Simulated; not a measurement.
# Ca5B3: from a guess to a relaxed structure, part 2 of 3

The task: take a trial cell of Ca5B3 to zero force and stress.

DFT PBE, scalar-relativistic, plane waves, PAW. The steps go on from the part before.

**3. A loose first relaxation**

input.yaml reads:

```yaml
crystal:
  lattice:
    - [-3.26156007, 3.26156007, 3.26156007]
    - [3.26156007, -3.26156007, 3.26156007]
    - [3.26156007, 3.26156007, -3.26156007]
  atoms:
    - { symbol: Ca, position: [0.0, 0.0, 0.0] }
    - { symbol: Ca, position: [0.0, 0.0, 0.5] }
    - { symbol: Ca, position: [0.0, 0.5, 0.0] }
    - { symbol: Ca, position: [0.5, 0.0, 0.0] }
    - { symbol: Ca, position: [0.5, 0.5, 0.5] }
    - { symbol: B, position: [0.0, 0.5, 0.5] }
    - { symbol: B, position: [0.5, 0.5, 0.0] }
    - { symbol: B, position: [0.5, 0.0, 0.5] }
basis:
  ecutwfc: 420
kpoints:
  mp_grid: { grid: [4, 4, 4] }
hamiltonian:
  xc: pbe
scf:
  occupations: { method: gaussian, width: 0.1 }
  lower_state_search: "off"
output:
  forces: true
  stress: true
  eigenvalues: true
relax:
  adjacent_minimum: "off"
  f_tol: 0.04
  max_steps: 70
  cell: { stress_tol: 0.4 }
```

Started as:

```
dft run input.yaml --threads 1 --pin off --max-ram 2048MiB --backend cpu --events-out ev --progress --plain --runs-dir out
```

Log:

```text
Warning: RAYON_NUM_THREADS=1 ignored (pool sized by the plan → 1); use --threads N
Engine: dft, aarch64-unknown-linux-gnu
Pseudopotentials: kind: paw
Pseudopotential: Ca, paw, valence charge 10, recommended cutoff 420 eV (normal), Ca.paw
Pseudopotential: B, paw, valence charge 3, recommended cutoff 420 eV (normal), B.paw
Functional definition: PBE
  parameter kappa = 0.804
  parameter beta = 0.06672455060314922
  exchange = pbe_x(kappa = kappa, mu = beta*pi^2/3)
  correlation = pbe_c(beta = beta)
Crystal: 8 atoms, lattice volume = 138.783 Å³
Basis set: ecut = 420 eV, 2731 PW (Γ), exchange–correlation on 80×80×80 points (8 copies of the dense FFT grid, shifted against one another)
Bands: 38, of which v1, the nominal top of the filled ones, is band 30 counted from 1 (29 counted from 0)
Symmetry: 48 space group operations
Space group: Im-3m (ITA 229), of the structure as read, at distance tolerance 5.2e-5 Å
k-points: 8 of 64
Non-local potential: Ca, projectors of the file, l = 0: 3, l = 1: 2, l = 2: 2
Non-local potential: B, projectors of the file, l = 0: 2, l = 1: 2, l = 2: 1
PAW form: soft (Blöchl's): semilocal exchange-correlation on the pseudo side does not see the compensation charge
PAW one-centre angular grid: Ca, 110 points (default); XC on 64 Gauss nodes
PAW one-centre angular grid: B, 110 points (default); XC on 64 Gauss nodes
Initial density: superposition of atomic densities (neutral atoms: chi_scale 0, normalization atom), corrected by the library's trained network
Initial wavefunctions: pseudopotential atomic-orbital guess
Functional: x = pbe(κ = 0.804, μ = 0.2195149727645171), c = pbe(β = 0.06672455060314922)
SCF iter   1: F=—  HF=-9544.727838 eV  |F-HF|=—  |Δ(HF+E_count)|=         —  Δρ=8.11e-3  dr2=1.93e-1  ethr=1.77e-3  ⟨swp⟩=10.1  Hψ=1501  notcnv=0
preconditioner: auto → Kerker (q_TF=auto, 2.366 Å⁻¹)  [metal: Δε(μ)=0.059 eV  Ē_g=4.204 eV  σ=0.100 eV  W_gap=0.32  n_scr=42 (ndim 8)  ℏωp=13.7 eV  f_vac=0.000  D(μ)=6.56/eV (n_scr^D=54)]
SCF iter   2: F=—  HF=-9544.699939 eV  |F-HF|=—  |Δ(HF+E_count)|=   2.79e-2  Δρ=4.36e-3  dr2=4.16e-2  ethr=3.27e-4  ⟨swp⟩=1.9  Hψ=417  notcnv=0  defer=4
SCF iter   3: F=—  HF=-9544.691931 eV  |F-HF|=—  |Δ(HF+E_count)|=   8.01e-3  Δρ=1.10e-3  dr2=2.29e-3  ethr=7.06e-5  ⟨swp⟩=2.0  Hψ=339  notcnv=0  defer=4
SCF iter   4: F=—  HF=-9544.691415 eV  |F-HF|=—  |Δ(HF+E_count)|=   5.16e-4  Δρ=1.94e-4  dr2=4.78e-5  ethr=3.88e-6  ⟨swp⟩=2.0  Hψ=373  notcnv=0  defer=4
SCF iter   5: F=—  HF=-9544.691439 eV  |F-HF|=—  |Δ(HF+E_count)|=   2.33e-5  Δρ=3.77e-5  dr2=1.19e-6  ethr=8.09e-8  ⟨swp⟩=2.0  Hψ=369  notcnv=0  defer=9
SCF iter   6: F=-9544.691439 eV  HF=-9544.691439 eV  |F-HF|=7.48e-9  |Δ(HF+E_count)|=   6.62e-7  Δρ=4.20e-6  dr2=2.03e-8  ethr=1.69e-10  ⟨swp⟩=8.8  Hψ=1371  notcnv=0
SCF 1 converged in 6 iterations: F = -9544.691439 eV  dr2 = 2.03e-8
relax step   1: F+E_penalty+E_count = -9544.69143918 eV  Δ(F+E_penalty+E_count) = +0.000e0 eV  max|allowed force component| = 1.082e-29 eV/Å  Δτ_max = 0.0000 Å  P = +10.548 GPa  Ω = 138.783 Å³  (6 SCF iters, dr2 threshold 1.00e-7 eV, accepted)
Crystal: 8 atoms, lattice volume = 160.497 Å³
Basis set: ecut = 420 eV, 3103 PW (Γ), exchange–correlation on 80×80×80 points (8 copies of the dense FFT grid, shifted against one another)
Initial density: handed on by an earlier stage of this run
Initial wavefunctions: those handed on with the density
iter 1 solved again at ethr=8.10e-5 eV; its pass at ethr=3.10e-3 eV (dr2=4.78e-2 eV) is discarded
SCF iter   1: F=—  HF=-9545.450821 eV  |F-HF|=—  |Δ(HF+E_count)|=         —  Δρ=4.74e-3  dr2=4.78e-2  ethr=8.10e-5  ⟨swp⟩=1.0  Hψ=1489  notcnv=0
preconditioner: auto → Resta (q_TF=auto, 2.309 Å⁻¹)  ε∞=11.5  [insulator: Δε(μ)=0.185 eV  Ē_g=3.947 eV  σ=0.100 eV  W_gap=0.51  n_scr=42 (ndim 8)  ℏωp=12.8 eV  f_vac=0.000  D(μ)=6.66/eV (n_scr^D=54)  ε∞_Penn≈11.5]
SCF iter   2: F=—  HF=-9545.445627 eV  |F-HF|=—  |Δ(HF+E_count)|=   5.19e-3  Δρ=2.39e-3  dr2=1.13e-2  ethr=8.10e-5  ⟨swp⟩=2.0  Hψ=344  notcnv=0
preconditioner: auto → Kerker (q_TF=auto, 2.309 Å⁻¹)  [metal: Δε(μ)=0.046 eV  Ē_g=3.918 eV  σ=0.100 eV  W_gap=0.24  n_scr=42 (ndim 8)  ℏωp=12.8 eV  f_vac=0.000  D(μ)=6.57/eV (n_scr^D=54)]
SCF iter   3: F=—  HF=-9545.445206 eV  |F-HF|=—  |Δ(HF+E_count)|=   4.21e-4  Δρ=7.19e-4  dr2=1.18e-3  ethr=1.92e-5  ⟨swp⟩=2.0  Hψ=386  notcnv=0
SCF iter   4: F=—  HF=-9545.445224 eV  |F-HF|=—  |Δ(HF+E_count)|=   1.83e-5  Δρ=1.30e-4  dr2=3.32e-5  ethr=2.00e-6  ⟨swp⟩=2.0  Hψ=386  notcnv=0
SCF iter   5: F=—  HF=-9545.445229 eV  |F-HF|=—  |Δ(HF+E_count)|=   4.70e-6  Δρ=2.84e-5  dr2=8.65e-7  ethr=5.62e-8  ⟨swp⟩=2.1  Hψ=404  notcnv=0
SCF iter   6: F=-9545.445229 eV  HF=-9545.445229 eV  |F-HF|=1.93e-8  |Δ(HF+E_count)|=   4.31e-7  Δρ=5.21e-6  dr2=6.51e-8  ethr=1.36e-9  ⟨swp⟩=6.6  Hψ=1220  notcnv=0
SCF 2 converged in 6 iterations: F = -9545.445229 eV  dr2 = 6.51e-8
relax step   2: F+E_penalty+E_count = -9545.44522925 eV  Δ(F+E_penalty+E_count) = -7.538e-1 eV  max|allowed force component| = 9.140e-29 eV/Å  Δτ_max = 0.0000 Å  P = +1.614 GPa  Ω = 160.497 Å³  energy of the carried Pulay correction = -5.518e-3 eV  (6 SCF iters, dr2 threshold 8.00e-7 eV, accepted)
Crystal: 8 atoms, lattice volume = 165.161 Å³
Basis set: ecut = 420 eV, 3151 PW (Γ), exchange–correlation on 80×80×80 points (8 copies of the dense FFT grid, shifted against one another)
iter 1 solved again at ethr=2.05e-6 eV; its pass at ethr=3.10e-3 eV (dr2=1.21e-3 eV) is discarded
SCF iter   1: F=—  HF=-9545.472207 eV  |F-HF|=—  |Δ(HF+E_count)|=         —  Δρ=7.69e-4  dr2=1.09e-3  ethr=2.05e-6  ⟨swp⟩=2.0  Hψ=1448  notcnv=0
preconditioner: auto → Kerker (q_TF=auto, 2.298 Å⁻¹)  [metal: Δε(μ)=0.155 eV  Ē_g=3.920 eV  σ=0.100 eV  W_gap=0.49  n_scr=42 (ndim 8)  ℏωp=12.6 eV  f_vac=0.000  D(μ)=6.64/eV (n_scr^D=54)]
SCF iter   2: F=—  HF=-9545.472141 eV  |F-HF|=—  |Δ(HF+E_count)|=   6.59e-5  Δρ=4.25e-4  dr2=3.19e-4  ethr=1.84e-6  ⟨swp⟩=2.0  Hψ=335  notcnv=0
SCF iter   3: F=—  HF=-9545.472163 eV  |F-HF|=—  |Δ(HF+E_count)|=   2.24e-5  Δρ=1.28e-4  dr2=3.63e-5  ethr=5.42e-7  ⟨swp⟩=2.0  Hψ=380  notcnv=0
SCF iter   4: F=—  HF=-9545.472166 eV  |F-HF|=—  |Δ(HF+E_count)|=   2.58e-6  Δρ=2.60e-5  dr2=9.80e-7  ethr=6.16e-8  ⟨swp⟩=2.0  Hψ=386  notcnv=0
SCF iter   5: F=-9545.472166 eV  HF=-9545.472166 eV  |F-HF|=3.98e-9  |Δ(HF+E_count)|=   2.81e-7  Δρ=5.16e-6  dr2=3.09e-8  ethr=1.36e-9  ⟨swp⟩=5.5  Hψ=1129  notcnv=0
SCF 3 converged in 5 iterations: F = -9545.472166 eV  dr2 = 3.09e-8
relax step   3: F+E_penalty+E_count = -9545.47216616 eV  Δ(F+E_penalty+E_count) = -2.694e-2 eV  max|allowed force component| = 7.211e-30 eV/Å  Δτ_max = 0.0000 Å  P = +0.340 GPa  Ω = 165.161 Å³  energy of the carried Pulay correction = -6.601e-3 eV  (5 SCF iters, dr2 threshold 8.00e-7 eV, accepted)
Basis set: ecut = 420 eV, 3151 PW (Γ), exchange–correlation on 90×90×90 points (8 copies of the dense FFT grid, shifted against one another)
Initial wavefunctions: pseudopotential atomic-orbital guess (no wavefunctions were taken with the density)
iter 1 solved again at ethr=1.32e-6 eV; its pass at ethr=3.10e-3 eV (dr2=7.77e-4 eV) is discarded
SCF iter   1: F=—  HF=-9545.484409 eV  |F-HF|=—  |Δ(HF+E_count)|=         —  Δρ=2.22e-4  dr2=1.65e-5  ethr=1.32e-6  ⟨swp⟩=2.9  Hψ=2140  notcnv=0
preconditioner: auto → Kerker (q_TF=auto, 2.298 Å⁻¹)  [metal: Δε(μ)=0.153 eV  Ē_g=3.923 eV  σ=0.100 eV  W_gap=0.49  n_scr=42 (ndim 8)  ℏωp=12.6 eV  f_vac=0.000  D(μ)=6.64/eV (n_scr^D=54)]
SCF iter   2: F=—  HF=-9545.484478 eV  |F-HF|=—  |Δ(HF+E_count)|=   6.89e-5  Δρ=1.18e-4  dr2=2.47e-6  ethr=2.80e-8  ⟨swp⟩=2.0  Hψ=386  notcnv=0
SCF iter   3: F=—  HF=-9545.484504 eV  |F-HF|=—  |Δ(HF+E_count)|=   2.64e-5  Δρ=2.92e-5  dr2=1.82e-7  ethr=4.18e-9  ⟨swp⟩=2.0  Hψ=386  notcnv=0
SCF iter   4: F=—  HF=-9545.484506 eV  |F-HF|=—  |Δ(HF+E_count)|=   1.76e-6  Δρ=2.02e-6  dr2=5.43e-9  ethr=3.08e-10  ⟨swp⟩=2.0  Hψ=425  notcnv=0
SCF iter   5: F=-9545.484506 eV  HF=-9545.484506 eV  |F-HF|=4.33e-10  |Δ(HF+E_count)|=   1.03e-9  Δρ=4.44e-7  dr2=7.81e-10  ethr=8.68e-12  ⟨swp⟩=4.8  Hψ=947  notcnv=0
SCF 4 converged in 5 iterations: F = -9545.484506 eV  dr2 = 7.81e-10
relax step   4: F+E_penalty+E_count = -9545.48450589 eV  Δ(F+E_penalty+E_count) = -1.234e-2 eV  max|allowed force component| = 1.326e-29 eV/Å  Δτ_max = 0.0000 Å  P = +0.418 GPa  Ω = 165.161 Å³  stress off target by 4.18e-1 GPa  SCF on the basis re-selected at this cell (its energy is not comparable with the rows above)  (5 SCF iters)
basis re-selected at this cell: Δ(F+E_penalty+E_count) = -1.234e-2 eV, ΔP = +0.078 GPa vs the last step (what re-selecting the basis moved, of the pressure what is left beyond the Pulay correction that the steps carried, after the strain that the cell walked since its last selection, with what the two solves' SCF thresholds leave and, on support functions, any second-order correction that the steps lacked; it is no measure of the basis error at this ecutwfc). The dense FFT grid was sized anew with the basis: this SCF ran on 45×45×45 points, the steps before it on 40×40×40, so part of this shift can come from that change (see relax.cell in the input reference). This SCF's stress stands 4.18e-1 GPa from its target on what of the cell is left free (relax.cell.stress_tol is 4.00e-1 GPa) and its largest allowed force component is 1.33e-29 eV/Å (relax.f_tol is 4.00e-2 eV/Å): not within both, so this SCF does not close the relaxation
Crystal: 8 atoms, lattice volume = 166.748 Å³
Basis set: ecut = 420 eV, 3319 PW (Γ), exchange–correlation on 90×90×90 points (8 copies of the dense FFT grid, shifted against one another)
iter 1 solved again at ethr=2.01e-7 eV; its pass at ethr=3.10e-3 eV (dr2=1.18e-4 eV) is discarded
SCF iter   1: F=—  HF=-9545.486320 eV  |F-HF|=—  |Δ(HF+E_count)|=         —  Δρ=2.47e-4  dr2=1.07e-4  ethr=2.01e-7  ⟨swp⟩=2.0  Hψ=1432  notcnv=0
preconditioner: auto → Kerker (q_TF=auto, 2.295 Å⁻¹)  [metal: Δε(μ)=0.150 eV  Ē_g=3.906 eV  σ=0.100 eV  W_gap=0.49  n_scr=42 (ndim 8)  ℏωp=12.5 eV  f_vac=0.000  D(μ)=6.66/eV (n_scr^D=54)]
SCF iter   2: F=—  HF=-9545.486316 eV  |F-HF|=—  |Δ(HF+E_count)|=   4.31e-6  Δρ=1.38e-4  dr2=3.30e-5  ethr=1.81e-7  ⟨swp⟩=2.0  Hψ=337  notcnv=0
SCF iter   3: F=—  HF=-9545.486319 eV  |F-HF|=—  |Δ(HF+E_count)|=   3.12e-6  Δρ=4.17e-5  dr2=3.98e-6  ethr=5.60e-8  ⟨swp⟩=2.0  Hψ=373  notcnv=0
SCF iter   4: F=-9545.486320 eV  HF=-9545.486320 eV  |F-HF|=2.33e-8  |Δ(HF+E_count)|=   2.17e-7  Δρ=8.84e-6  dr2=1.13e-7  ethr=7.40e-10  ⟨swp⟩=2.9  Hψ=1003  notcnv=0
SCF 5 converged in 4 iterations: F = -9545.486320 eV  dr2 = 1.13e-7
relax step   5: F+E_penalty+E_count = -9545.48631953 eV  Δ(F+E_penalty+E_count) = -1.814e-3 eV  max|allowed force component| = 6.635e-29 eV/Å  Δτ_max = 0.0000 Å  P = +0.029 GPa  Ω = 166.748 Å³  energy of the carried Pulay correction = -3.839e-4 eV  (4 SCF iters, dr2 threshold 4.37e-7 eV, accepted)
iter 1 solved again at ethr=1.07e-6 eV; its pass at ethr=3.10e-3 eV (dr2=6.30e-4 eV) is discarded
SCF iter   1: F=—  HF=-9545.486550 eV  |F-HF|=—  |Δ(HF+E_count)|=         —  Δρ=1.45e-5  dr2=1.39e-7  ethr=1.07e-6  ⟨swp⟩=2.9  Hψ=2147  notcnv=0
eigensolver tolerance schedule: the retry pair's looser diagonalisation over-reported the residual by 4531.04 of it (diagonalisation noise at an unbounded share of the residual, at the tolerance the schedule requests for it); recorded, not acted on — ethr = c·dr2/N_el stays at c = 1.0e-1
preconditioner: auto → Kerker (q_TF=auto, 2.295 Å⁻¹)  [metal: Δε(μ)=0.150 eV  Ē_g=3.907 eV  σ=0.100 eV  W_gap=0.49  n_scr=42 (ndim 8)  ℏωp=12.5 eV  f_vac=0.000  D(μ)=6.66/eV (n_scr^D=54)]
SCF iter   2: F=—  HF=-9545.486674 eV  |F-HF|=—  |Δ(HF+E_count)|=   1.24e-4  Δρ=8.25e-6  dr2=5.92e-8  ethr=2.35e-10  ⟨swp⟩=2.5  Hψ=556  notcnv=0
SCF iter   3: F=—  HF=-9545.486674 eV  |F-HF|=—  |Δ(HF+E_count)|=   1.82e-7  Δρ=1.87e-6  dr2=8.52e-9  ethr=1.00e-10  ⟨swp⟩=2.0  Hψ=542  notcnv=0
SCF iter   4: F=-9545.486674 eV  HF=-9545.486674 eV  |F-HF|=7.09e-10  |Δ(HF+E_count)|=  3.35e-10  Δρ=8.21e-7  dr2=9.52e-10  ethr=8.68e-12  ⟨swp⟩=4.9  Hψ=935  notcnv=0
SCF 6 converged in 4 iterations: F = -9545.486674 eV  dr2 = 9.52e-10
relax step   6: F+E_penalty+E_count = -9545.48667441 eV  Δ(F+E_penalty+E_count) = -3.549e-4 eV  max|allowed force component| = 5.858e-29 eV/Å  Δτ_max = 0.0000 Å  P = +0.029 GPa  Ω = 166.748 Å³  stress off target by 2.90e-2 GPa  SCF on the basis re-selected at this cell (its energy is not comparable with the rows above)  (4 SCF iters)
basis re-selected at this cell: Δ(F+E_penalty+E_count) = -3.549e-4 eV, ΔP = +0.000 GPa vs the last step (what re-selecting the basis moved, of the pressure what is left beyond the Pulay correction that the steps carried, after the strain that the cell walked since its last selection, with what the two solves' SCF thresholds leave and, on support functions, any second-order correction that the steps lacked; it is no measure of the basis error at this ecutwfc). This SCF's stress stands 2.90e-2 GPa from its target on what of the cell is left free (relax.cell.stress_tol is 4.00e-1 GPa) and its largest allowed force component is 5.86e-29 eV/Å (relax.f_tol is 4.00e-2 eV/Å): within both
SCF converged after 4 iterations
Free energy (F): -9545.486674 eV
Harris-Foulkes:  -9545.486674 eV  (|F-HF|=7.09e-10)
Internal energy: -9545.453388 eV  (E = F + TS)
E sigma→0 (E₀):  -9545.470031 eV
Entropy (-TS):   -0.033287 eV (-4.161 meV/atom)
Fermi energy:    7.728390 eV
--- Per-component energies (eV) ---
  E_band       = -666.576320
  E_kinetic    = 1514.344688
  E_local      = -3716.566743  (includes V_loc(G=0)·N_el)
  E_nonlocal   = 359.482558
  E_hartree    = 1234.034549
  E_xc         = -775.487096
  E_vxc        = -961.241830  (∫ρ·V_xc dr)
  E_paw        = -4527.214510  (= ΣΔE_a)
  E_vpaw       = -330.663675  (= ΣTr[D̂ρ^β])
  E_aug_tail   = -0.000036  (compensation charges beyond the density's cutoff)
  E_ewald      = -3634.046798
  E_smearing   = -0.033287  (= −TS)
  E_closure    = 0.000000  (closes the sum)
  Σ components = -9545.486674   (vs F -9545.486674, Δ=0.00e0)
--- Forces (eV/Å), atoms counted from 1 ---
  atom   1  Ca    -0.00000000     0.00000000     0.00000000
  atom   2  Ca     0.00000000     0.00000000     0.00000000
  atom   3  Ca     0.00000000    -0.00000000     0.00000000
  atom   4  Ca     0.00000000    -0.00000000    -0.00000000
  atom   5  Ca     0.00000000    -0.00000000    -0.00000000
  atom   6  B      0.00000000    -0.00000000     0.00000000
  atom   7  B      0.00000000     0.00000000     0.00000000
  atom   8  B      0.00000000    -0.00000000     0.00000000
  max |Σ_I F_I| component: 2.89e-28 eV/Å
--- Stress (GPa, compression-positive) ---
        0.029031       0.000000      -0.000000
       -0.000000       0.029031      -0.000000
       -0.000000       0.000000       0.029031
  P = ⅓ Tr σ = 0.0290 GPa (0.290 kbar)
--- Band table (eV; the first three rows and the last of 8) ---
  k-point 0: bands = ["-34.2100", "-33.0911", "-33.0569", "-33.0569", "-33.0569", "-15.5183", "-15.5183", "-15.5183", "-14.2088", "-14.2088", "-14.2088", "-14.2016", "-14.1509", "-14.1509", "-14.1509", "-13.9716", "-13.9716", "-13.9716", "-13.8761", "-13.8761", "0.6613", "2.6427", "2.6427", "6.5290", "6.8296", "6.8296", "6.8296", "7.3955", "7.3955", "7.3955", "7.5799", "7.5799", "7.5799", "8.1670", "8.1670", "10.4088", "10.4088", "10.4088"]
  k-point 1: bands = ["-34.2076", "-33.0877", "-33.0634", "-33.0571", "-33.0570", "-15.5154", "-15.4708", "-15.4305", "-14.3047", "-14.2575", "-14.2048", "-14.2026", "-14.1365", "-14.1337", "-14.1096", "-14.0044", "-13.9982", "-13.9606", "-13.9152", "-13.8929", "1.0029", "2.5134", "2.7376", "5.7673", "6.3057", "6.7129", "6.8003", "6.8021", "7.0575", "7.7631", "8.0799", "8.2504", "8.3296", "8.4808", "8.5760", "9.4827", "10.0001", "10.0409"]
  k-point 2: bands = ["-34.2052", "-33.0803", "-33.0739", "-33.0573", "-33.0572", "-15.5124", "-15.4187", "-15.3232", "-14.4239", "-14.3154", "-14.2020", "-14.2000", "-14.1107", "-14.1003", "-14.0446", "-14.0397", "-14.0158", "-14.0069", "-13.9302", "-13.9282", "1.6704", "2.0256", "2.8402", "5.2385", "5.9810", "6.4579", "6.5191", "7.2522", "7.4507", "7.5230", "7.9252", "8.4505", "8.7044", "8.8984", "8.9200", "9.3565", "9.9106", "10.3607"]
  k-point 7: bands = ["-34.2004", "-33.0801", "-33.0801", "-33.0801", "-33.0349", "-15.3190", "-15.3190", "-15.3190", "-14.5212", "-14.3439", "-14.3439", "-14.3439", "-14.1964", "-14.1964", "-14.0049", "-14.0049", "-14.0049", "-13.8991", "-13.8991", "-13.8991", "2.1702", "2.1702", "3.4382", "4.9945", "4.9945", "4.9945", "6.5292", "6.5292", "6.5292", "8.8397", "9.1416", "9.1416", "9.1416", "9.6071", "9.6071", "9.6071", "9.8283", "9.8283"]
--- Relaxed structure (4 steps of the walk, 4 accepted, 2 SCFs on fresh bases) ---
  F+E_penalty+E_count = -9545.48667441 eV   max|allowed force component| = 5.858e-29 eV/Å   (the final SCF, on the basis selected at the relaxed cell)
  cell:  # Å, volume = 166.7482 Å³
    - [-3.467371520584444, 3.467371520584444, 3.467371520584444]
    - [3.467371520584444, -3.467371520584444, 3.467371520584444]
    - [3.467371520584444, 3.467371520584444, -3.467371520584444]
  atoms:
    - { symbol: Ca, position: [1.1533075713981898e-37, -1.0821869376466536e-35, -1.039898993361403e-35] }
    - { symbol: Ca, position: [0.0, 0.0, 0.49999999999999994] }
    - { symbol: Ca, position: [0.0, 0.49999999999999994, 0.0] }
    - { symbol: Ca, position: [0.49999999999999994, 0.0, 0.0] }
    - { symbol: Ca, position: [0.49999999999999994, 0.49999999999999994, 0.49999999999999994] }
    - { symbol: B, position: [-4.9926628628125945e-34, 0.49999999999999994, 0.49999999999999994] }
    - { symbol: B, position: [0.49999999999999994, 0.49999999999999994, -2.168573898699292e-34] }
    - { symbol: B, position: [0.49999999999999994, -1.128602656142461e-34, 0.49999999999999994] }
```

Run time: 13 s. Hardware: 1 thread of Arm Neoverse V2, shared host; peak memory 0.39 GiB.

Step by step:

```csv
step,energy from step 1 (eV/cell),largest force component (eV/Å),pressure (GPa),volume (Å³)
1,0.0000,0.0000,10.55,138.78
2,-0.7538,0.0000,1.61,160.50
3,-0.7807,0.0000,0.34,165.16
4,-0.7931,0.0000,0.42,165.16
5,-0.7949,0.0000,0.03,166.75
6,-0.7952,0.0000,0.03,166.75
```

Step 1 is the start. Steps 4, 6 each repeat the geometry before them on a plane-wave basis chosen anew, so the energy can jump there without any move.

Lengths and angles in the start's conventional setting:

|  | before | after | change |
| --- | --- | --- | --- |
| a (Å) | 6.523 | 6.935 | +6.3 % |
| b (Å) | 6.523 | 6.935 | +6.3 % |
| c (Å) | 6.523 | 6.935 | +6.3 % |
| volume (Å³/atom) | 17.35 | 20.84 | +20.2 % |
| shortest distance (Å) | 2.825 | 3.003 | +6.3 % |
| space group (0.01 Å) | Im-3m | Im-3m | same |

The run keeps the 48 symmetry operations of the start, so it could not have lowered the symmetry.

[end of part 2 of 3]
